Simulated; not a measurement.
# Cu: substituted relatives, part 3 of 4

What happens to the structure of Cu under Cu → Ba; Cu → Li? Each swap replaces an element on all its sites; cell and atoms are relaxed again.

DFT PBEsol, scalar-relativistic, plane waves, PAW. The steps go on from the part before.

## 9. A loose first relaxation (Li)

input.yaml

```yaml
crystal:
  lattice:
    - [0.0, 1.7452976801, 1.7452976801]
    - [1.7452976801, 0.0, 1.7452976801]
    - [1.7452976801, 1.7452976801, 0.0]
  atoms:
    - { symbol: Li, position: [0.0, 0.0, 0.0] }
basis:
  ecutwfc: 420
kpoints:
  mp_grid: { grid: [10, 10, 10] }
hamiltonian:
  xc: pbesol
scf:
  occupations: { method: gaussian, width: 0.1 }
output:
  forces: true
  stress: true
  eigenvalues: true
relax:
  adjacent_minimum: "off"
  f_tol: 0.05
  max_steps: 60
  cell: { stress_tol: 0.5 }
```

Started as:

```sh
> dft run input.yaml --threads 1 --pin off --max-ram 2560MiB --backend cpu --events-out ev --progress --plain --runs-dir out
```

What it wrote:

```text
Warning: RAYON_NUM_THREADS=1 ignored (pool sized by the plan → 1); use --threads N
Engine: dft, aarch64-unknown-linux-gnu
Pseudopotentials: kind: paw
Pseudopotential: Li, paw, valence charge 3, recommended cutoff 420 eV (normal), Li.paw
Functional definition: PBEsol
  exchange = pbesol_x
  correlation = pbesol_c
Crystal: 1 atoms, lattice volume = 10.633 Å³
Basis set: ecut = 420 eV, 181 PW (Γ), exchange–correlation on 36×36×36 points (8 copies of the dense FFT grid, shifted against one another)
Bands: 6, of which v1, the nominal top of the filled ones, is band 2 counted from 1 (1 counted from 0)
Symmetry: 48 space group operations
Space group: Fm-3m (ITA 225), of the structure as read, at distance tolerance 2.2e-5 Å
k-points: 47 of 1000
Non-local potential: Li, projectors of the file, l = 0: 3, l = 1: 2, l = 2: 1
PAW form: soft (Blöchl's): semilocal exchange-correlation on the pseudo side does not see the compensation charge
PAW one-centre angular grid: Li, 110 points (default); XC on 64 Gauss nodes
Initial density: superposition of atomic densities (neutral atoms: chi_scale 0, normalization atom), corrected by the library's trained network
Initial wavefunctions: pseudopotential atomic-orbital guess
Functional: x = pbesol(κ = 0.804, μ = 0.12345679012345678), c = pbesol(β = 0.046)
SCF iter   1: F=—  HF=-202.530780 eV  |F-HF|=—  |Δ(HF+E_count)|=         —  Δρ=2.47e-3  dr2=2.43e-4  ethr=1.77e-3  ⟨swp⟩=4.3  Hψ=2131  notcnv=0
preconditioner: auto → none  [insulator: Δε(μ)=0.337 eV  Ē_g=15.876 eV  σ=0.100 eV  W_gap=0.58  n_scr=0 (ndim 8)  ℏωp=11.4 eV  f_vac=0.000  D(μ)=0.34/eV (n_scr^D=0)  ε∞_Penn≈1.5]
SCF iter   2: F=—  HF=-202.530302 eV  |F-HF|=—  |Δ(HF+E_count)|=   4.78e-4  Δρ=1.05e-3  dr2=4.92e-5  ethr=8.10e-6  ⟨swp⟩=2.1  Hψ=714  notcnv=0
SCF iter   3: F=—  HF=-202.530229 eV  |F-HF|=—  |Δ(HF+E_count)|=   7.30e-5  Δρ=8.45e-5  dr2=5.77e-7  ethr=1.64e-6  ⟨swp⟩=2.1  Hψ=337  notcnv=0
iter 4 did not close the SCF: its close was put off for the readings that it lacked (scf_convergence_deferred on its scf_iter line)
SCF iter   4: F=-202.530229 eV  HF=-202.530229 eV  |F-HF|=1.26e-9  |Δ(HF+E_count)|=   1.67e-7  Δρ=4.65e-6  dr2=6.91e-10  ethr=1.92e-8  ⟨swp⟩=1.0  Hψ=263  notcnv=0
iter 5 did not close the SCF: its close was put off for the readings that it lacked (scf_convergence_deferred on its scf_iter line)
SCF iter   5: F=-202.530229 eV  HF=-202.530229 eV  |F-HF|=1.96e-12  |Δ(HF+E_count)|=  6.66e-10  Δρ=3.13e-7  dr2=2.42e-12  ethr=2.30e-11  ⟨swp⟩=2.0  Hψ=337  notcnv=0
SCF iter   6: F=-202.530229 eV  HF=-202.530229 eV  |F-HF|=5.68e-14  |Δ(HF+E_count)|=  2.10e-12  Δρ=5.10e-9  dr2=1.30e-15  ethr=1.00e-12  ⟨swp⟩=1.8  Hψ=876  notcnv=0
SCF 1 converged in 6 iterations: F = -202.530229 eV  dr2 = 1.30e-15
relax step   1: F+E_penalty+E_count = -202.53022925 eV  Δ(F+E_penalty+E_count) = +0.000e0 eV  max|allowed force component| = 0.000e0 eV/Å  Δτ_max = 0.0000 Å  P = +25.453 GPa  Ω = 10.633 Å³  (6 SCF iters, dr2 threshold 1.00e-7 eV, accepted)
Crystal: 1 atoms, lattice volume = 12.265 Å³
Basis set: ecut = 420 eV, 259 PW (Γ), exchange–correlation on 36×36×36 points (8 copies of the dense FFT grid, shifted against one another)
Initial density: handed on by an earlier stage of this run
Initial wavefunctions: those handed on with the density
iter 1 solved again at ethr=2.91e-5 eV; its pass at ethr=3.10e-3 eV (dr2=8.73e-4 eV) is discarded
SCF iter   1: F=—  HF=-202.734624 eV  |F-HF|=—  |Δ(HF+E_count)|=         —  Δρ=2.75e-3  dr2=8.80e-4  ethr=2.91e-5  ⟨swp⟩=1.5  Hψ=3090  notcnv=0
preconditioner: auto → none  [insulator: Δε(μ)=0.205 eV  Ē_g=14.521 eV  σ=0.100 eV  W_gap=0.54  n_scr=0 (ndim 8)  ℏωp=10.6 eV  f_vac=0.000  D(μ)=0.29/eV (n_scr^D=0)  ε∞_Penn≈1.5]
SCF iter   2: F=—  HF=-202.734538 eV  |F-HF|=—  |Δ(HF+E_count)|=   8.56e-5  Δρ=1.37e-3  dr2=2.12e-4  ethr=2.91e-5  ⟨swp⟩=1.0  Hψ=282  notcnv=0
SCF iter   3: F=—  HF=-202.734516 eV  |F-HF|=—  |Δ(HF+E_count)|=   2.27e-5  Δρ=3.21e-5  dr2=3.50e-8  ethr=7.06e-6  ⟨swp⟩=1.5  Hψ=304  notcnv=0
SCF iter   4: F=—  HF=-202.734518 eV  |F-HF|=—  |Δ(HF+E_count)|=   1.77e-6  Δρ=7.77e-6  dr2=1.93e-9  ethr=1.17e-9  ⟨swp⟩=2.7  Hψ=884  notcnv=0
SCF iter   5: F=-202.734518 eV  HF=-202.734518 eV  |F-HF|=3.18e-11  |Δ(HF+E_count)|=  1.06e-10  Δρ=6.09e-7  dr2=1.41e-11  ethr=6.45e-11  ⟨swp⟩=1.1  Hψ=787  notcnv=0
SCF 2 converged in 5 iterations: F = -202.734518 eV  dr2 = 1.41e-11
relax step   2: F+E_penalty+E_count = -202.73451751 eV  Δ(F+E_penalty+E_count) = -2.043e-1 eV  max|allowed force component| = 0.000e0 eV/Å  Δτ_max = 0.0000 Å  P = +15.507 GPa  Ω = 12.265 Å³  energy of the carried Pulay correction = -5.637e-5 eV  (5 SCF iters, dr2 threshold 1.00e-7 eV, accepted)
Crystal: 1 atoms, lattice volume = 14.056 Å³
Basis set: ecut = 420 eV, 283 PW (Γ), exchange–correlation on 36×36×36 points (8 copies of the dense FFT grid, shifted against one another)
iter 1 solved again at ethr=2.15e-5 eV; its pass at ethr=3.10e-3 eV (dr2=6.46e-4 eV) is discarded
SCF iter   1: F=—  HF=-202.868188 eV  |F-HF|=—  |Δ(HF+E_count)|=         —  Δρ=2.11e-3  dr2=6.56e-4  ethr=2.15e-5  ⟨swp⟩=2.0  Hψ=3181  notcnv=0
preconditioner: auto → none  [insulator: Δε(μ)=0.152 eV  Ē_g=13.329 eV  σ=0.100 eV  W_gap=0.54  n_scr=0 (ndim 8)  ℏωp=9.9 eV  f_vac=0.000  D(μ)=0.42/eV (n_scr^D=0)  ε∞_Penn≈1.6]
SCF iter   2: F=—  HF=-202.868024 eV  |F-HF|=—  |Δ(HF+E_count)|=   1.64e-4  Δρ=1.04e-3  dr2=1.58e-4  ethr=2.15e-5  ⟨swp⟩=1.0  Hψ=282  notcnv=0
SCF iter   3: F=—  HF=-202.867974 eV  |F-HF|=—  |Δ(HF+E_count)|=   5.06e-5  Δρ=3.83e-5  dr2=5.57e-8  ethr=5.25e-6  ⟨swp⟩=1.6  Hψ=311  notcnv=0
SCF iter   4: F=—  HF=-202.867979 eV  |F-HF|=—  |Δ(HF+E_count)|=   5.07e-6  Δρ=1.19e-6  dr2=5.51e-11  ethr=1.86e-9  ⟨swp⟩=3.0  Hψ=968  notcnv=0
SCF iter   5: F=-202.867979 eV  HF=-202.867979 eV  |F-HF|=2.84e-13  |Δ(HF+E_count)|=  3.87e-10  Δρ=2.63e-7  dr2=3.10e-12  ethr=1.84e-12  ⟨swp⟩=1.0  Hψ=781  notcnv=0
SCF 3 converged in 5 iterations: F = -202.867979 eV  dr2 = 3.10e-12
relax step   3: F+E_penalty+E_count = -202.86797876 eV  Δ(F+E_penalty+E_count) = -1.335e-1 eV  max|allowed force component| = 0.000e0 eV/Å  Δτ_max = 0.0000 Å  P = +8.930 GPa  Ω = 14.056 Å³  energy of the carried Pulay correction = -1.097e-4 eV  (5 SCF iters, dr2 threshold 1.00e-7 eV, accepted)
Crystal: 1 atoms, lattice volume = 16.013 Å³
Basis set: ecut = 420 eV, 331 PW (Γ), exchange–correlation on 36×36×36 points (8 copies of the dense FFT grid, shifted against one another)
iter 1 solved again at ethr=1.52e-5 eV; its pass at ethr=3.10e-3 eV (dr2=4.56e-4 eV) is discarded
SCF iter   1: F=—  HF=-202.948246 eV  |F-HF|=—  |Δ(HF+E_count)|=         —  Δρ=1.60e-3  dr2=4.69e-4  ethr=1.52e-5  ⟨swp⟩=2.1  Hψ=3217  notcnv=0
preconditioner: auto → none  [insulator: Δε(μ)=0.125 eV  Ē_g=12.270 eV  σ=0.100 eV  W_gap=0.61  n_scr=0 (ndim 8)  ℏωp=9.3 eV  f_vac=0.000  D(μ)=0.57/eV (n_scr^D=0)  ε∞_Penn≈1.6]
SCF iter   2: F=—  HF=-202.948042 eV  |F-HF|=—  |Δ(HF+E_count)|=   2.04e-4  Δρ=7.89e-4  dr2=1.12e-4  ethr=1.52e-5  ⟨swp⟩=1.0  Hψ=282  notcnv=0
SCF iter   3: F=—  HF=-202.947977 eV  |F-HF|=—  |Δ(HF+E_count)|=   6.53e-5  Δρ=3.54e-5  dr2=5.48e-8  ethr=3.75e-6  ⟨swp⟩=1.7  Hψ=316  notcnv=0
SCF iter   4: F=—  HF=-202.947983 eV  |F-HF|=—  |Δ(HF+E_count)|=   6.16e-6  Δρ=4.22e-6  dr2=7.83e-10  ethr=1.83e-9  ⟨swp⟩=3.2  Hψ=1060  notcnv=0
SCF iter   5: F=-202.947983 eV  HF=-202.947983 eV  |F-HF|=8.71e-11  |Δ(HF+E_count)|=   3.00e-9  Δρ=3.54e-7  dr2=1.04e-11  ethr=2.61e-11  ⟨swp⟩=2.2  Hψ=862  notcnv=0
SCF 4 converged in 5 iterations: F = -202.947983 eV  dr2 = 1.04e-11
relax step   4: F+E_penalty+E_count = -202.94798295 eV  Δ(F+E_penalty+E_count) = -8.000e-2 eV  max|allowed force component| = 0.000e0 eV/Å  Δτ_max = 0.0000 Å  P = +4.518 GPa  Ω = 16.013 Å³  energy of the carried Pulay correction = -1.600e-4 eV  (5 SCF iters, dr2 threshold 1.00e-7 eV, accepted)
Crystal: 1 atoms, lattice volume = 18.144 Å³
Basis set: ecut = 420 eV, 339 PW (Γ), exchange–correlation on 36×36×36 points (8 copies of the dense FFT grid, shifted against one another)
iter 1 solved again at ethr=9.98e-6 eV; its pass at ethr=3.10e-3 eV (dr2=2.99e-4 eV) is discarded
SCF iter   1: F=—  HF=-202.986369 eV  |F-HF|=—  |Δ(HF+E_count)|=         —  Δρ=1.20e-3  dr2=3.12e-4  ethr=9.98e-6  ⟨swp⟩=2.1  Hψ=3246  notcnv=0
preconditioner: auto → none  [metal: Δε(μ)=0.062 eV  Ē_g=11.327 eV  σ=0.100 eV  W_gap=0.33  n_scr=0 (ndim 8)  ℏωp=8.7 eV  f_vac=0.000  D(μ)=0.61/eV (n_scr^D=0)]
SCF iter   2: F=—  HF=-202.986149 eV  |F-HF|=—  |Δ(HF+E_count)|=   2.20e-4  Δρ=5.90e-4  dr2=7.52e-5  ethr=9.98e-6  ⟨swp⟩=1.0  Hψ=282  notcnv=0
SCF iter   3: F=—  HF=-202.986075 eV  |F-HF|=—  |Δ(HF+E_count)|=   7.37e-5  Δρ=2.71e-5  dr2=3.70e-8  ethr=3.33e-9  ⟨swp⟩=4.5  Hψ=1753  notcnv=0
SCF iter   4: F=-202.986075 eV  HF=-202.986075 eV  |F-HF|=9.79e-10  |Δ(HF+E_count)|=   9.15e-9  Δρ=1.26e-6  dr2=9.33e-11  ethr=1.23e-9  ⟨swp⟩=3.0  Hψ=910  notcnv=0
SCF 5 converged in 4 iterations: F = -202.986075 eV  dr2 = 9.33e-11
relax step   5: F+E_penalty+E_count = -202.98607516 eV  Δ(F+E_penalty+E_count) = -3.809e-2 eV  max|allowed force component| = 0.000e0 eV/Å  Δτ_max = 0.0000 Å  P = +1.427 GPa  Ω = 18.144 Å³  energy of the carried Pulay correction = -2.072e-4 eV  (4 SCF iters, dr2 threshold 1.00e-7 eV, accepted)
Crystal: 1 atoms, lattice volume = 19.534 Å³
Basis set: ecut = 420 eV, 387 PW (Γ), exchange–correlation on 36×36×36 points (8 copies of the dense FFT grid, shifted against one another)
iter 1 solved again at ethr=2.43e-6 eV; its pass at ethr=3.10e-3 eV (dr2=7.30e-5 eV) is discarded
SCF iter   1: F=—  HF=-202.991886 eV  |F-HF|=—  |Δ(HF+E_count)|=         —  Δρ=5.76e-4  dr2=7.55e-5  ethr=2.43e-6  ⟨swp⟩=2.1  Hψ=3183  notcnv=0
preconditioner: auto → none  [insulator: Δε(μ)=0.221 eV  Ē_g=10.804 eV  σ=0.100 eV  W_gap=0.62  n_scr=0 (ndim 8)  ℏωp=8.4 eV  f_vac=0.000  D(μ)=0.60/eV (n_scr^D=0)  ε∞_Penn≈1.6]
SCF iter   2: F=—  HF=-202.991793 eV  |F-HF|=—  |Δ(HF+E_count)|=   9.33e-5  Δρ=2.84e-4  dr2=1.85e-5  ethr=2.43e-6  ⟨swp⟩=1.0  Hψ=282  notcnv=0
SCF iter   3: F=-202.991765 eV  HF=-202.991765 eV  |F-HF|=6.05e-9  |Δ(HF+E_count)|=   2.80e-5  Δρ=9.84e-6  dr2=5.88e-9  ethr=3.33e-9  ⟨swp⟩=4.5  Hψ=1728  notcnv=0
SCF 6 converged in 3 iterations: F = -202.991765 eV  dr2 = 5.88e-9
relax step   6: F+E_penalty+E_count = -202.99176483 eV  Δ(F+E_penalty+E_count) = -5.690e-3 eV  max|allowed force component| = 0.000e0 eV/Å  Δτ_max = 0.0000 Å  P = -0.057 GPa  Ω = 19.534 Å³  energy of the carried Pulay correction = -2.346e-4 eV  (3 SCF iters, dr2 threshold 1.00e-7 eV, accepted)
Basis set: ecut = 420 eV, 387 PW (Γ), exchange–correlation on 48×48×48 points (8 copies of the dense FFT grid, shifted against one another)
Initial wavefunctions: pseudopotential atomic-orbital guess (no wavefunctions were taken with the density)
iter 1 solved again at ethr=2.75e-7 eV; its pass at ethr=3.10e-3 eV (dr2=8.25e-6 eV) is discarded
SCF iter   1: F=—  HF=-202.998570 eV  |F-HF|=—  |Δ(HF+E_count)|=         —  Δρ=1.18e-3  dr2=8.28e-6  ethr=2.75e-7  ⟨swp⟩=2.4  Hψ=2896  notcnv=0
preconditioner: auto → none  [insulator: Δε(μ)=0.222 eV  Ē_g=10.802 eV  σ=0.100 eV  W_gap=0.62  n_scr=0 (ndim 8)  ℏωp=8.4 eV  f_vac=0.000  D(μ)=0.60/eV (n_scr^D=0)  ε∞_Penn≈1.6]
SCF iter   2: F=—  HF=-202.998941 eV  |F-HF|=—  |Δ(HF+E_count)|=   3.70e-4  Δρ=5.91e-4  dr2=2.38e-6  ethr=2.75e-7  ⟨swp⟩=2.0  Hψ=357  notcnv=0
SCF iter   3: F=—  HF=-202.999058 eV  |F-HF|=—  |Δ(HF+E_count)|=   1.18e-4  Δρ=5.76e-5  dr2=6.78e-8  ethr=7.92e-8  ⟨swp⟩=2.0  Hψ=357  notcnv=0
SCF iter   4: F=—  HF=-202.999060 eV  |F-HF|=—  |Δ(HF+E_count)|=   1.43e-6  Δρ=9.89e-7  dr2=5.83e-11  ethr=3.33e-11  ⟨swp⟩=2.4  Hψ=872  notcnv=0
SCF iter   5: F=-202.999060 eV  HF=-202.999060 eV  |F-HF|=1.79e-12  |Δ(HF+E_count)|=  4.52e-11  Δρ=9.66e-8  dr2=7.50e-13  ethr=1.94e-12  ⟨swp⟩=1.0  Hψ=779  notcnv=0
SCF 7 converged in 5 iterations: F = -202.999060 eV  dr2 = 7.50e-13
relax step   7: F+E_penalty+E_count = -202.99905987 eV  Δ(F+E_penalty+E_count) = -7.295e-3 eV  max|allowed force component| = 0.000e0 eV/Å  Δτ_max = 0.0000 Å  P = +0.488 GPa  Ω = 19.534 Å³  stress off target by 4.88e-1 GPa  SCF on the basis re-selected at this cell (its energy is not comparable with the rows above)  (5 SCF iters)
basis re-selected at this cell: Δ(F+E_penalty+E_count) = -7.295e-3 eV, ΔP = +0.545 GPa vs the last step (what re-selecting the basis moved, of the pressure what is left beyond the Pulay correction that the steps carried, after the strain that the cell walked since its last selection, with what the two solves' SCF thresholds leave and, on support functions, any second-order correction that the steps lacked; it is no measure of the basis error at this ecutwfc). The dense FFT grid was sized anew with the basis: this SCF ran on 24×24×24 points, the steps before it on 18×18×18, so part of this shift can come from that change (see relax.cell in the input reference). This SCF's stress stands 4.88e-1 GPa from its target on what of the cell is left free (relax.cell.stress_tol is 5.00e-1 GPa) and its largest allowed force component is 0.00e0 eV/Å (relax.f_tol is 5.00e-2 eV/Å): within both
SCF converged after 5 iterations
Free energy (F): -202.999060 eV
Harris-Foulkes:  -202.999060 eV  (|F-HF|=1.79e-12)
Internal energy: -202.996060 eV  (E = F + TS)
E sigma→0 (E₀):  -202.997560 eV
Entropy (-TS):   -0.003000 eV (-3.000 meV/atom)
Fermi energy:    1.086828 eV
--- Per-component energies (eV) ---
  E_band       = -89.687383
  E_kinetic    = 21.298495
  E_local      = -130.841042  (includes V_loc(G=0)·N_el)
  E_nonlocal   = -33.180659
  E_hartree    = 38.764006
  E_xc         = -9.950964
  E_vxc        = -12.885852  (∫ρ·V_xc dr)
  E_paw        = -19.592574  (= ΣΔE_a)
  E_vpaw       = -11.606359  (= ΣTr[D̂ρ^β])
  E_aug_tail   = 0.000020  (compensation charges beyond the density's cutoff)
  E_ewald      = -69.493342
  E_smearing   = -0.003000  (= −TS)
  E_closure    = -0.000000  (closes the sum)
  Σ components = -202.999060   (vs F -202.999060, Δ=0.00e0)
--- Forces (eV/Å), atoms counted from 1 ---
  atom   1  Li     0.00000000     0.00000000    -0.00000000
  max |Σ_I F_I| component: 5.65e-33 eV/Å
--- Stress (GPa, compression-positive) ---
        0.487624      -0.000000       0.000000
        0.000000       0.487624       0.000000
        0.000000       0.000000       0.487624
  P = ⅓ Tr σ = 0.4876 GPa (4.876 kbar)
--- Band table (eV; the first three rows and the last of 47) ---
  k-point 0: bands = ["-44.7341", "-2.4710", "15.9347", "15.9347", "15.9347", "19.7778"]
  k-point 1: bands = ["-44.7320", "-2.2900", "14.0738", "15.5424", "15.5424", "19.0017"]
  k-point 2: bands = ["-44.7265", "-1.7473", "10.8802", "14.8942", "14.8942", "19.3555"]
  k-point 46: bands = ["-44.7050", "3.9921", "5.5965", "5.6537", "10.1471", "18.4575"]
--- Relaxed structure (6 steps of the walk, 6 accepted, 1 SCFs on fresh bases) ---
  F+E_penalty+E_count = -202.99905987 eV   max|allowed force component| = 0.000e0 eV/Å   (the final SCF, on the basis selected at the relaxed cell)
  cell:  # Å, volume = 19.5336 Å³
    - [1.7515342041515416e-33, 2.1375554841776445, 2.1375554841776445]
    - [2.1375554841776445, 2.9043619909068043e-33, 2.1375554841776445]
    - [2.1375554841776445, 2.1375554841776445, -1.0509204817847153e-33]
  atoms:
    - { symbol: Li, position: [0.0, 0.0, 0.0] }
```

Run time: 2.5 s. Hardware: 1 thread of Arm Neoverse V2, shared host; peak memory 0.25 GiB.

Step by step:

```csv
step,E - E(step 1) (eV/cell),largest force component (eV/Å),pressure (GPa),volume (Å³)
1,0.0000,0.0000,25.45,10.63
2,-0.2043,0.0000,15.51,12.26
3,-0.3377,0.0000,8.93,14.06
4,-0.4178,0.0000,4.52,16.01
5,-0.4558,0.0000,1.43,18.14
6,-0.4615,0.0000,-0.06,19.53
7,-0.4688,0.0000,0.49,19.53
```

Step 1 is the start. Step 7 repeats the geometry before it on a plane-wave basis chosen anew for that cell, so its energy need not be comparable with the rows above.

Lengths and angles in the start's conventional setting:

|  | before | after | change |
| --- | --- | --- | --- |
| a (Å) | 3.491 | 4.275 | +22.5 % |
| b (Å) | 3.491 | 4.275 | +22.5 % |
| c (Å) | 3.491 | 4.275 | +22.5 % |
| volume (Å³/atom) | 10.63 | 19.53 | +83.7 % |
| shortest distance (Å) | 2.468 | 3.023 | +22.5 % |
| space group (0.01 Å) | Fm-3m | Fm-3m | same |

Forces and stress were held to the start's 48 operations: a distortion of lower symmetry was not tested.

(Part 3 of 4 ends here.)
